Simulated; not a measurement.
# GaFe3: which structure is lowest, part 2 of 4

2 trial structures of GaFe3 are relaxed, then compared.

DFT PBE, scalar-relativistic, plane waves, PAW. The steps go on from the part before.

## (3) Rough relaxation on the coarse mesh (candidate A)

input.yaml

```yaml
crystal:
  lattice:
    - [3.701, 0.0, 0.0]
    - [0.0, 3.701, 0.0]
    - [0.0, 0.0, 3.701]
  atoms:
    - { symbol: Ga, position: [0.0, 0.0, 0.0], spin: -0.13 }
    - { symbol: Fe, position: [0.0, 0.5, 0.5], spin: 2.67 }
    - { symbol: Fe, position: [0.5, 0.0, 0.5], spin: 2.67 }
    - { symbol: Fe, position: [0.5, 0.5, 0.0], spin: 2.67 }
basis:
  ecutwfc: 420
kpoints:
  mp_grid: { grid: [6, 6, 6] }
hamiltonian:
  xc: pbe
scf:
  occupations: { method: gaussian, width: 0.1 }
  lower_state_search: "off"
output:
  forces: true
  stress: true
  eigenvalues: true
  populations: true
magnetization:
  spin_polarized: true
relax:
  adjacent_minimum: "off"
  f_tol: 0.04
  max_steps: 70
  cell: { stress_tol: 0.4 }
```

Launch:

```sh
$ dft run input.yaml --threads 1 --pin off --max-ram 2560MiB --backend cpu --events-out ev --progress --plain --runs-dir out
```

Output:

```text
Warning: RAYON_NUM_THREADS=1 ignored (pool sized by the plan → 1); use --threads N
Engine: dft, aarch64-unknown-linux-gnu
Pseudopotentials: kind: paw
Pseudopotential: Ga, paw, valence charge 13, recommended cutoff 420 eV (normal), Ga.paw
Pseudopotential: Fe, paw, valence charge 16, recommended cutoff 420 eV (normal), Fe.paw
Functional definition: PBE
  parameter kappa = 0.804
  parameter beta = 0.06672455060314922
  exchange = pbe_x(kappa = kappa, mu = beta*pi^2/3)
  correlation = pbe_c(beta = beta)
Crystal: 4 atoms, lattice volume = 50.694 Å³
Basis set: ecut = 420 eV, 1021 PW (Γ), exchange–correlation on 50×50×50 points (8 copies of the dense FFT grid, shifted against one another)
Bands: 42, of which v1, the nominal top of the filled ones, is band 31 counted from 1 (30 counted from 0)
Symmetry: 48 space group operations
Space group: Pm-3m (ITA 221), of the structure as read, at distance tolerance 3.7e-5 Å
Magnetic group: BNS 221.92 (UNI 1594), of the structure as read, at distance tolerance 3.7e-5 Å
k-points: 20 of 216
Non-local potential: Ga, projectors of the file, l = 0: 2, l = 1: 2, l = 2: 3, l = 3: 1
Non-local potential: Fe, projectors of the file, l = 0: 3, l = 1: 2, l = 2: 3, l = 3: 1
PAW form: soft (Blöchl's): semilocal exchange-correlation on the pseudo side does not see the compensation charge
PAW one-centre angular grid: Ga, 590 points (default); XC on 64 Gauss nodes
PAW one-centre angular grid: Fe, 590 points (default); XC on 64 Gauss nodes
Initial density: superposition of atomic densities (chi_scale 0.1, normalization cell)
Starting moments: Σ|m| = 8.14 μB on 4 of 4 sites
Initial wavefunctions: pseudopotential atomic-orbital guess
Functional: x = pbe(κ = 0.804, μ = 0.2195149727645171), c = pbe(β = 0.06672455060314922)
iter 1 solved again at ethr=1.91e-3 eV; its pass at ethr=3.10e-3 eV (dr2=1.17e0 eV) is discarded
SCF iter   1: F=—  HF=-17224.807286 eV  |F-HF|=—  |Δ(HF+E_count)|=         —  Δρ=3.55e-2 (↑2.21e-2 ↓3.55e-2)  dr2=1.17e0  dr2_m=2.27e-1  M=7.044 μB ∫|m|=7.290 μB  β_m=0.30  ethr=1.91e-3  ⟨swp⟩=1.2  Hψ=7562  notcnv=0
preconditioner: auto → Kerker (q_TF=auto, 2.814 Å⁻¹)  [metal: Δε(μ)=0.080 eV  Ē_g=10.485 eV  σ=0.100 eV  W_gap=0.43  n_scr=18 (ndim 8)  ℏωp=31.7 eV  f_vac=0.000  D(μ)=1.72/eV (n_scr^D=18)]
spin=Collinear: Kerker preconditioning applied to the charge; magnetization (m = ρ↑ − ρ↓) channel mixes plain (no charge-response kernel on spin).
SCF iter   2: F=—  HF=-17224.864758 eV  |F-HF|=—  |Δ(HF+E_count)|=   5.75e-2  Δρ=2.67e-2 (↑1.91e-2 ↓2.67e-2)  dr2=6.54e-1  dr2_m=1.22e-1  M=7.045 μB ∫|m|=7.355 μB  β_m=0.30  ethr=1.91e-3  ⟨swp⟩=2.0  Hψ=2396  notcnv=0
preconditioner: auto → Resta (q_TF=auto, 2.814 Å⁻¹)  ε∞=9.8  [insulator: Δε(μ)=0.108 eV  Ē_g=10.679 eV  σ=0.100 eV  W_gap=0.55  n_scr=18 (ndim 8)  ℏωp=31.7 eV  f_vac=0.000  D(μ)=1.34/eV (n_scr^D=6)  ε∞_Penn≈9.8]
spin=Collinear: Resta preconditioning applied to the charge; magnetization (m = ρ↑ − ρ↓) channel mixes plain (no charge-response kernel on spin).
SCF iter   3: F=—  HF=-17224.795638 eV  |F-HF|=—  |Δ(HF+E_count)|=   6.91e-2  Δρ=1.42e-2 (↑1.24e-2 ↓1.42e-2)  dr2=8.89e-2  dr2_m=6.98e-2  M=7.047 μB ∫|m|=7.419 μB  β_m=1.00  ethr=1.07e-3  ⟨swp⟩=2.3  Hψ=2514  notcnv=0  defer=100
SCF iter   4: F=—  HF=-17224.896452 eV  |F-HF|=—  |Δ(HF+E_count)|=   1.01e-1  Δρ=6.22e-3 (↑6.22e-3 ↓3.83e-3)  dr2=9.19e-3  dr2_m=9.19e-3  M=7.041 μB ∫|m|=7.564 μB  β_m=1.00  ethr=1.46e-4  ⟨swp⟩=2.0  Hψ=2965  notcnv=0  defer=137
SCF iter   5: F=—  HF=-17224.909783 eV  |F-HF|=—  |Δ(HF+E_count)|=   1.33e-2  Δρ=3.25e-3 (↑3.25e-3 ↓1.52e-3)  dr2=2.85e-3  dr2_m=9.36e-4  M=7.040 μB ∫|m|=7.608 μB  β_m=1.00  ethr=1.51e-5  ⟨swp⟩=2.2  Hψ=2450  notcnv=0  defer=137
SCF iter   6: F=—  HF=-17224.924437 eV  |F-HF|=—  |Δ(HF+E_count)|=   1.47e-2  Δρ=6.35e-4 (↑4.44e-4 ↓6.35e-4)  dr2=1.96e-4  dr2_m=7.04e-5  M=7.040 μB ∫|m|=7.622 μB  β_m=0.30  ethr=4.68e-6  ⟨swp⟩=2.0  Hψ=2492  notcnv=0  defer=137
Mixer restart at iter 6: flushing history
spin-set hold released at iteration 6 (site moments contracting): the magnetisation degrees of freedom join the quasi-Newton model from the next iteration; the mixer history was flushed
SCF iter   7: F=—  HF=-17224.936513 eV  |F-HF|=—  |Δ(HF+E_count)|=   1.21e-2  Δρ=5.55e-4 (↑4.84e-4 ↓5.55e-4)  dr2=1.54e-4  dr2_m=8.26e-5  M=7.041 μB ∫|m|=7.627 μB  β_m=0.65  ethr=3.21e-7  ⟨swp⟩=2.0  Hψ=2760  notcnv=0  defer=137
SCF iter   8: F=—  HF=-17224.949128 eV  |F-HF|=—  |Δ(HF+E_count)|=   1.26e-2  Δρ=5.62e-4 (↑2.61e-4 ↓5.62e-4)  dr2=1.68e-4  dr2_m=2.44e-5  M=7.044 μB ∫|m|=7.642 μB  β_m=0.59  ethr=2.53e-7  ⟨swp⟩=2.3  Hψ=2820  notcnv=0  defer=137
SCF iter   9: F=—  HF=-17224.949072 eV  |F-HF|=—  |Δ(HF+E_count)|=   5.56e-5  Δρ=2.34e-4 (↑2.34e-4 ↓1.85e-4)  dr2=1.27e-5  dr2_m=1.44e-5  M=7.044 μB ∫|m|=7.643 μB  β_m=0.71  ethr=2.53e-7  ⟨swp⟩=2.2  Hψ=2471  notcnv=0  defer=137
SCF iter  10: F=—  HF=-17224.949074 eV  |F-HF|=—  |Δ(HF+E_count)|=   2.30e-6  Δρ=1.53e-4 (↑6.83e-5 ↓1.53e-4)  dr2=1.79e-5  dr2_m=1.59e-6  M=7.044 μB ∫|m|=7.644 μB  β_m=0.61  ethr=2.08e-8  ⟨swp⟩=2.0  Hψ=2688  notcnv=0  defer=137
SCF iter  11: F=—  HF=-17224.949070 eV  |F-HF|=—  |Δ(HF+E_count)|=   4.30e-6  Δρ=4.62e-5 (↑4.62e-5 ↓2.13e-5)  dr2=1.04e-6  dr2_m=2.17e-7  M=7.044 μB ∫|m|=7.645 μB  β_m=0.75  ethr=2.08e-8  ⟨swp⟩=2.0  Hψ=2294  notcnv=0  defer=137
SCF iter  12: F=—  HF=-17224.949070 eV  |F-HF|=—  |Δ(HF+E_count)|=   9.44e-8  Δρ=2.29e-5 (↑2.29e-5 ↓9.59e-6)  dr2=3.60e-7  dr2_m=2.76e-8  M=7.044 μB ∫|m|=7.645 μB  β_m=0.87  ethr=1.70e-9  ⟨swp⟩=1.4  Hψ=1611  notcnv=0  defer=137
SCF iter  13: F=-17224.949070 eV  HF=-17224.949070 eV  |F-HF|=8.59e-10  |Δ(HF+E_count)|=   4.64e-8  Δρ=2.59e-6 (↑7.33e-7 ↓2.59e-6)  dr2=3.00e-9  dr2_m=7.25e-10  M=7.044 μB ∫|m|=7.645 μB  ethr=1.64e-10  ⟨swp⟩=8.1  Hψ=7302  notcnv=0
SCF 1 converged in 13 iterations: F = -17224.949070 eV  dr2 = 3.00e-9
relax step   1: F+E_penalty+E_count = -17224.94907007 eV  Δ(F+E_penalty+E_count) = +0.000e0 eV  max|allowed force component| = 4.415e-28 eV/Å  Δτ_max = 0.0000 Å  P = -5.897 GPa  Ω = 50.694 Å³  (13 SCF iters, dr2 threshold 1.00e-7 eV, accepted)
Crystal: 4 atoms, lattice volume = 49.273 Å³
Basis set: ecut = 420 eV, 949 PW (Γ), exchange–correlation on 50×50×50 points (8 copies of the dense FFT grid, shifted against one another)
Initial density: handed on by an earlier stage of this run
Starting moments: Σ|m| = 8.14 μB on 4 of 4 sites; this step starts from the density that it was given
Initial wavefunctions: those handed on with the density
iter 1 solved again at ethr=1.14e-5 eV; its pass at ethr=3.10e-3 eV (dr2=6.96e-3 eV) is discarded
SCF iter   1: F=—  HF=-17224.984055 eV  |F-HF|=—  |Δ(HF+E_count)|=         —  Δρ=3.91e-3 (↑3.91e-3 ↓1.35e-3)  dr2=6.99e-3  dr2_m=1.53e-3  M=7.017 μB ∫|m|=7.573 μB  β_m=0.30  ethr=1.14e-5  ⟨swp⟩=1.7  Hψ=8195  notcnv=0
preconditioner: auto → Kerker (q_TF=auto, 2.827 Å⁻¹)  [metal: Δε(μ)=0.050 eV  Ē_g=11.263 eV  σ=0.100 eV  W_gap=0.28  n_scr=18 (ndim 8)  ℏωp=32.2 eV  f_vac=0.000  D(μ)=1.49/eV (n_scr^D=6)]
spin=Collinear: Kerker preconditioning applied to the charge; magnetization (m = ρ↑ − ρ↓) channel mixes plain (no charge-response kernel on spin).
SCF iter   2: F=—  HF=-17224.982967 eV  |F-HF|=—  |Δ(HF+E_count)|=   1.09e-3  Δρ=1.71e-3 (↑1.71e-3 ↓1.14e-3)  dr2=1.20e-3  dr2_m=7.13e-4  M=7.015 μB ∫|m|=7.570 μB  β_m=0.39  ethr=1.14e-5  ⟨swp⟩=2.3  Hψ=2066  notcnv=0
SCF iter   3: F=—  HF=-17224.982829 eV  |F-HF|=—  |Δ(HF+E_count)|=   1.38e-4  Δρ=9.65e-4 (↑9.65e-4 ↓7.26e-4)  dr2=4.92e-4  dr2_m=2.50e-4  M=7.012 μB ∫|m|=7.567 μB  β_m=0.60  ethr=1.97e-6  ⟨swp⟩=1.0  Hψ=1681  notcnv=0
SCF iter   4: F=—  HF=-17224.982747 eV  |F-HF|=—  |Δ(HF+E_count)|=   8.22e-5  Δρ=2.71e-4 (↑2.13e-4 ↓2.71e-4)  dr2=1.40e-4  dr2_m=9.53e-7  M=7.008 μB ∫|m|=7.562 μB  β_m=0.66  ethr=8.06e-7  ⟨swp⟩=2.1  Hψ=2422  notcnv=0
SCF iter   5: F=—  HF=-17224.982720 eV  |F-HF|=—  |Δ(HF+E_count)|=   2.66e-5  Δρ=8.57e-5 (↑8.57e-5 ↓8.52e-5)  dr2=1.18e-5  dr2_m=2.41e-7  M=7.008 μB ∫|m|=7.562 μB  β_m=0.63  ethr=2.30e-7  ⟨swp⟩=2.0  Hψ=1990  notcnv=0
SCF iter   6: F=—  HF=-17224.982716 eV  |F-HF|=—  |Δ(HF+E_count)|=   4.41e-6  Δρ=4.58e-5 (↑4.08e-5 ↓4.58e-5)  dr2=2.29e-6  dr2_m=2.26e-8  M=7.008 μB ∫|m|=7.562 μB  β_m=0.81  ethr=1.93e-8  ⟨swp⟩=2.0  Hψ=2315  notcnv=0
SCF iter   7: F=-17224.982716 eV  HF=-17224.982716 eV  |F-HF|=1.12e-7  |Δ(HF+E_count)|=   4.41e-7  Δρ=7.68e-6 (↑7.68e-6 ↓6.09e-6)  dr2=1.59e-7  dr2_m=2.35e-9  M=7.008 μB ∫|m|=7.562 μB  ethr=6.56e-10  ⟨swp⟩=4.0  Hψ=6716  notcnv=0
SCF 2 converged in 7 iterations: F = -17224.982716 eV  dr2 = 1.59e-7
relax step   2: F+E_penalty+E_count = -17224.98271605 eV  Δ(F+E_penalty+E_count) = -3.365e-2 eV  max|allowed force component| = 3.027e-29 eV/Å  Δτ_max = 0.0000 Å  P = -1.423 GPa  Ω = 49.273 Å³  energy of the carried Pulay correction = +7.823e-4 eV  (7 SCF iters, dr2 threshold 4.00e-7 eV, accepted)
Crystal: 4 atoms, lattice volume = 48.838 Å³
iter 1 solved again at ethr=1.10e-6 eV; its pass at ethr=3.10e-3 eV (dr2=6.71e-4 eV) is discarded
SCF iter   1: F=—  HF=-17224.984931 eV  |F-HF|=—  |Δ(HF+E_count)|=         —  Δρ=1.44e-3 (↑1.44e-3 ↓4.52e-4)  dr2=7.01e-4  dr2_m=2.74e-4  M=6.992 μB ∫|m|=7.534 μB  β_m=0.30  ethr=1.10e-6  ⟨swp⟩=2.5  Hψ=7286  notcnv=0
preconditioner: auto → Kerker (q_TF=auto, 2.831 Å⁻¹)  [metal: Δε(μ)=0.063 eV  Ē_g=11.328 eV  σ=0.100 eV  W_gap=0.34  n_scr=18 (ndim 8)  ℏωp=32.3 eV  f_vac=0.000  D(μ)=1.65/eV (n_scr^D=18)]
spin=Collinear: Kerker preconditioning applied to the charge; magnetization (m = ρ↑ − ρ↓) channel mixes plain (no charge-response kernel on spin).
SCF iter   2: F=—  HF=-17224.984833 eV  |F-HF|=—  |Δ(HF+E_count)|=   9.75e-5  Δρ=6.91e-4 (↑6.91e-4 ↓4.98e-4)  dr2=1.23e-4  dr2_m=1.38e-4  M=6.991 μB ∫|m|=7.533 μB  β_m=0.43  ethr=1.10e-6  ⟨swp⟩=2.3  Hψ=2063  notcnv=0
SCF iter   3: F=—  HF=-17224.984836 eV  |F-HF|=—  |Δ(HF+E_count)|=   2.64e-6  Δρ=4.14e-4 (↑4.14e-4 ↓2.76e-4)  dr2=4.84e-5  dr2_m=4.61e-5  M=6.989 μB ∫|m|=7.531 μB  β_m=0.59  ethr=2.01e-7  ⟨swp⟩=2.0  Hψ=2292  notcnv=0
SCF iter   4: F=—  HF=-17224.984832 eV  |F-HF|=—  |Δ(HF+E_count)|=   3.71e-6  Δρ=9.51e-5 (↑6.51e-5 ↓9.51e-5)  dr2=1.45e-5  dr2_m=2.17e-7  M=6.987 μB ∫|m|=7.528 μB  β_m=0.64  ethr=7.93e-8  ⟨swp⟩=2.0  Hψ=2424  notcnv=0
SCF iter   5: F=—  HF=-17224.984830 eV  |F-HF|=—  |Δ(HF+E_count)|=   2.48e-6  Δρ=3.04e-5 (↑2.72e-5 ↓3.04e-5)  dr2=1.31e-6  dr2_m=3.68e-8  M=6.987 μB ∫|m|=7.527 μB  β_m=0.63  ethr=2.37e-8  ⟨swp⟩=2.0  Hψ=1969  notcnv=0
SCF iter   6: F=-17224.984829 eV  HF=-17224.984829 eV  |F-HF|=3.90e-8  |Δ(HF+E_count)|=   3.21e-7  Δρ=1.56e-5 (↑1.56e-5 ↓1.39e-5)  dr2=2.44e-7  dr2_m=2.73e-9  M=6.987 μB ∫|m|=7.527 μB  ethr=6.56e-10  ⟨swp⟩=5.7  Hψ=6950  notcnv=0
SCF 3 converged in 6 iterations: F = -17224.984829 eV  dr2 = 2.44e-7
relax step   3: F+E_penalty+E_count = -17224.98482932 eV  Δ(F+E_penalty+E_count) = -2.113e-3 eV  max|allowed force component| = 1.462e-29 eV/Å  Δτ_max = 0.0000 Å  P = +0.053 GPa  Ω = 48.838 Å³  energy of the carried Pulay correction = +1.026e-3 eV  (6 SCF iters, dr2 threshold 4.00e-7 eV, accepted)
Initial wavefunctions: pseudopotential atomic-orbital guess (no wavefunctions were taken with the density)
iter 1 solved again at ethr=5.08e-9 eV; its pass at ethr=3.10e-3 eV (dr2=3.10e-6 eV) is discarded
SCF iter   1: F=—  HF=-17224.983899 eV  |F-HF|=—  |Δ(HF+E_count)|=         —  Δρ=3.55e-5 (↑3.29e-5 ↓3.55e-5)  dr2=5.58e-7  dr2_m=8.08e-8  M=6.987 μB ∫|m|=7.527 μB  β_m=0.30  ethr=5.08e-9  ⟨swp⟩=4.2  Hψ=11588  notcnv=0
preconditioner: auto → Kerker (q_TF=auto, 2.831 Å⁻¹)  [metal: Δε(μ)=0.051 eV  Ē_g=11.332 eV  σ=0.100 eV  W_gap=0.28  n_scr=18 (ndim 8)  ℏωp=32.3 eV  f_vac=0.000  D(μ)=1.68/eV (n_scr^D=18)]
spin=Collinear: Kerker preconditioning applied to the charge; magnetization (m = ρ↑ − ρ↓) channel mixes plain (no charge-response kernel on spin).
SCF iter   2: F=—  HF=-17224.983899 eV  |F-HF|=—  |Δ(HF+E_count)|=   2.13e-7  Δρ=3.28e-5 (↑3.28e-5 ↓2.90e-5)  dr2=7.40e-7  dr2_m=5.21e-8  M=6.987 μB ∫|m|=7.527 μB  β_m=0.61  ethr=9.14e-10  ⟨swp⟩=2.7  Hψ=2751  notcnv=0
SCF iter   3: F=—  HF=-17224.983900 eV  |F-HF|=—  |Δ(HF+E_count)|=   2.93e-7  Δρ=1.30e-5 (↑1.28e-5 ↓1.30e-5)  dr2=1.80e-7  dr2_m=1.83e-9  M=6.987 μB ∫|m|=7.527 μB  β_m=0.55  ethr=9.14e-10  ⟨swp⟩=2.0  Hψ=2222  notcnv=0
SCF iter   4: F=—  HF=-17224.983900 eV  |F-HF|=—  |Δ(HF+E_count)|=   9.46e-8  Δρ=3.78e-6 (↑3.78e-6 ↓2.37e-6)  dr2=1.46e-8  dr2_m=7.97e-10  M=6.987 μB ∫|m|=7.527 μB  β_m=0.56  ethr=2.95e-10  ⟨swp⟩=2.1  Hψ=2698  notcnv=0
SCF iter   5: F=—  HF=-17224.983900 eV  |F-HF|=—  |Δ(HF+E_count)|=   1.65e-9  Δρ=2.89e-6 (↑2.30e-6 ↓2.89e-6)  dr2=1.37e-8  dr2_m=1.13e-10  M=6.987 μB ∫|m|=7.527 μB  β_m=0.70  ethr=2.40e-11  ⟨swp⟩=2.0  Hψ=2399  notcnv=0
SCF iter   6: F=-17224.983900 eV  HF=-17224.983900 eV  |F-HF|=9.50e-10  |Δ(HF+E_count)|=   1.12e-9  Δρ=6.57e-7 (↑5.60e-7 ↓6.57e-7)  dr2=1.20e-9  dr2_m=3.43e-11  M=6.987 μB ∫|m|=7.527 μB  ethr=4.20e-12  ⟨swp⟩=3.3  Hψ=6057  notcnv=0
SCF 4 converged in 6 iterations: F = -17224.983900 eV  dr2 = 1.20e-9
relax step   4: F+E_penalty+E_count = -17224.98389965 eV  Δ(F+E_penalty+E_count) = +9.297e-4 eV  max|allowed force component| = 1.703e-29 eV/Å  Δτ_max = 0.0000 Å  P = +0.056 GPa  Ω = 48.838 Å³  stress off target by 5.59e-2 GPa  SCF on the basis re-selected at this cell (its energy is not comparable with the rows above)  (6 SCF iters)
basis re-selected at this cell: Δ(F+E_penalty+E_count) = +9.297e-4 eV, ΔP = +0.002 GPa vs the last step (what re-selecting the basis moved, of the pressure what is left beyond the Pulay correction that the steps carried, after the strain that the cell walked since its last selection, with what the two solves' SCF thresholds leave and, on support functions, any second-order correction that the steps lacked; it is no measure of the basis error at this ecutwfc). This SCF's stress stands 5.59e-2 GPa from its target on what of the cell is left free (relax.cell.stress_tol is 4.00e-1 GPa) and its largest allowed force component is 1.70e-29 eV/Å (relax.f_tol is 4.00e-2 eV/Å): within both
SCF converged after 6 iterations
Magnetization: 6.9867 μB (33.9934 up, 27.0066 down)
Absolute magnetization: 7.5217 μB (∫|ρ↑−ρ↓|, with the PAW one-centre terms)
Spin contamination: 0.1475 ħ² per cell (⟨S²⟩ above its minimum at these occupations)
Per-site moments (μB) at R_I (Å): [(-0.10769141398302913, 1.0661759487392928), (2.397565750229989, 1.0661759487392928), (2.397565750229987, 1.0661759487392928), (2.3975657502299863, 1.0661759487392928)]
Free energy (F): -17224.983900 eV
Harris-Foulkes:  -17224.983900 eV  (|F-HF|=9.50e-10)
Internal energy: -17224.975518 eV  (E = F + TS)
E sigma→0 (E₀):  -17224.979709 eV
Entropy (-TS):   -0.008381 eV (-2.095 meV/atom)
Fermi energy:    16.987258 eV
--- Per-component energies (eV) ---
  E_band       = -655.586845
  E_kinetic    = 1167.086663
  E_local      = -7982.071644  (includes V_loc(G=0)·N_el)
  E_nonlocal   = 1083.398714
  E_hartree    = 3449.587624
  E_xc         = -423.128344
  E_vxc        = -513.926086  (∫ρ·V_xc dr)
  E_paw        = -6088.933287  (= ΣΔE_a)
  E_vpaw       = -1309.251927  (= ΣTr[D̂ρ^β])
  E_aug_tail   = 0.002210  (compensation charges beyond the density's cutoff)
  E_ewald      = -8430.917455
  E_smearing   = -0.008381  (= −TS)
  E_closure    = -0.000000  (closes the sum)
  Σ components = -17224.983900   (vs F -17224.983900, Δ=0.00e0)
--- Forces (eV/Å), atoms counted from 1 ---
  atom   1  Ga     0.00000000    -0.00000000    -0.00000000
  atom   2  Fe     0.00000000    -0.00000000    -0.00000000
  atom   3  Fe    -0.00000000     0.00000000     0.00000000
  atom   4  Fe    -0.00000000     0.00000000     0.00000000
  max |Σ_I F_I| component: 1.76e-29 eV/Å
--- Stress (GPa, compression-positive) ---
        0.055875       0.000000      -0.000000
        0.000000       0.055875      -0.000000
       -0.000000      -0.000000       0.055875
  P = ⅓ Tr σ = 0.0559 GPa (0.559 kbar)
--- Band table (eV; the first three rows and the last of 40) ---
  k-point 0 ↑: bands = ["-71.2505", "-71.1968", "-71.1968", "-37.3813", "-37.3813", "-37.3813", "-37.2898", "-37.2898", "-37.2898", "-37.1280", "-37.1280", "-37.1280", "2.4580", "2.4580", "2.5005", "2.5005", "2.5005", "6.5629", "11.7494", "13.0931", "13.0931", "13.3142", "13.3142", "13.3142", "15.1298", "15.1298", "15.1298", "15.7689", "15.7689", "16.3955", "16.8735", "16.8735", "16.8735", "17.3738", "17.3738", "17.3738", "22.2920", "24.3209", "24.3209", "27.9755", "27.9755", "27.9755"]
  k-point 1 ↑: bands = ["-71.2473", "-71.2000", "-71.1968", "-37.3737", "-37.3737", "-37.3705", "-37.2922", "-37.2922", "-37.2905", "-37.1405", "-37.1332", "-37.1332", "2.4637", "2.4774", "2.5022", "2.5031", "2.5031", "6.8826", "11.8730", "12.8439", "13.2877", "13.3391", "13.3391", "13.3820", "14.9103", "14.9103", "15.0441", "15.5614", "15.7628", "16.2552", "16.2552", "16.2590", "16.2706", "16.8738", "18.4800", "18.4800", "22.7988", "24.3143", "25.7212", "27.1462", "27.1549", "27.1549"]
  k-point 2 ↑: bands = ["-71.2391", "-71.2081", "-71.1968", "-37.3555", "-37.3555", "-37.3443", "-37.2996", "-37.2996", "-37.2919", "-37.1701", "-37.1441", "-37.1441", "2.4752", "2.5055", "2.5083", "2.5083", "2.5158", "7.7883", "11.4150", "12.5278", "13.3543", "13.3543", "13.5437", "13.7810", "14.6816", "14.6816", "14.8469", "14.9535", "15.3834", "15.6705", "15.6806", "15.6806", "15.9609", "16.8745", "20.2240", "20.2240", "23.0054", "24.2996", "24.9180", "24.9180", "25.6036", "27.8069"]
  k-point 19 ↓: bands = ["-68.4453", "-68.4453", "-68.4453", "-34.7131", "-34.7131", "-34.7131", "-34.6807", "-34.5052", "-34.5052", "-34.5052", "-34.3726", "-34.3726", "2.4462", "2.4462", "2.4462", "2.5517", "2.5517", "10.3808", "14.1307", "14.1307", "14.1307", "14.6542", "14.6542", "14.6542", "16.5072", "16.5072", "16.5072", "16.8472", "17.9061", "17.9061", "17.9061", "18.1130", "18.1130", "18.8759", "18.8759", "18.8759", "20.4799", "23.0090", "23.0090", "23.0090", "34.8711", "34.8711"]
--- Relaxed structure (3 steps of the walk, 3 accepted, 1 SCFs on fresh bases) ---
  F+E_penalty+E_count = -17224.98389965 eV   max|allowed force component| = 1.703e-29 eV/Å   (the final SCF, on the basis selected at the relaxed cell)
  cell:  # Å, volume = 48.8382 Å³
    - [3.655273906868144, 1.2839532962581572e-34, -1.6049416203226964e-34]
    - [-6.419766481290786e-35, 3.655273906868144, -6.419766481290786e-35]
    - [-1.6049416203226964e-34, -6.419766481290786e-35, 3.655273906868144]
  atoms:
    - { symbol: Ga, position: [1.6478730497764478e-34, -1.7346032102899545e-35, -6.938412841165341e-35] }
    - { symbol: Fe, position: [-9.10666685403356e-34, 0.5, 0.5] }
    - { symbol: Fe, position: [0.5, 1.9080635313209815e-34, 0.5] }
    - { symbol: Fe, position: [0.5, 0.5, 6.938412841166918e-35] }
--- Löwdin populations: 4 sites ---
  site symbol       q [e]    m [muB]
     0     Ga     13.9366    -0.2934
     1     Fe     15.5274     2.4466
     2     Fe     15.5274     2.4466
     3     Fe     15.5274     2.4466
  spilling = 0.007889 (of n_electrons = 61.000000)
```

Run time: 27 s. Hardware: 1 thread of Arm Neoverse V1, shared host; peak memory 0.37 GiB.

Relaxation path:

```
step  E - E(step 1) (eV/cell)  largest force component (eV/Å)  pressure (GPa)  volume (Å³)
   1                   0.0000                          0.0000           -5.90        50.69
   2                  -0.0336                          0.0000           -1.42        49.27
   3                  -0.0358                          0.0000            0.05        48.84
   4                  -0.0348                          0.0000            0.06        48.84
```

Step 1 is the start. Step 4 repeats the geometry before it on a plane-wave basis chosen anew for that cell, so its energy need not be comparable with the rows above.

|  | before | after | change |
| --- | --- | --- | --- |
| a (Å) | 3.701 | 3.655 | -1.2 % |
| b (Å) | 3.701 | 3.655 | -1.2 % |
| c (Å) | 3.701 | 3.655 | -1.2 % |
| volume (Å³/atom) | 12.67 | 12.21 | -3.7 % |
| shortest distance (Å) | 2.617 | 2.585 | -1.2 % |
| space group (0.01 Å) | Pm-3m | Pm-3m | same |

The run keeps the 48 symmetry operations of the start, so it could not have lowered the symmetry.

Site by site:

| atom | moment in the atom's sphere (μB) | Löwdin electrons |
| --- | --- | --- |
| Ga1 | -0.11 | 13.94 |
| Fe2 | 2.40 | 15.53 |
| Fe3 | 2.40 | 15.53 |
| Fe4 | 2.40 | 15.53 |

The Löwdin counts miss 0.48 of the 61 electrons, which the atomic orbitals do not span, so they are no charges.

(Continued in part 3 of 4.)
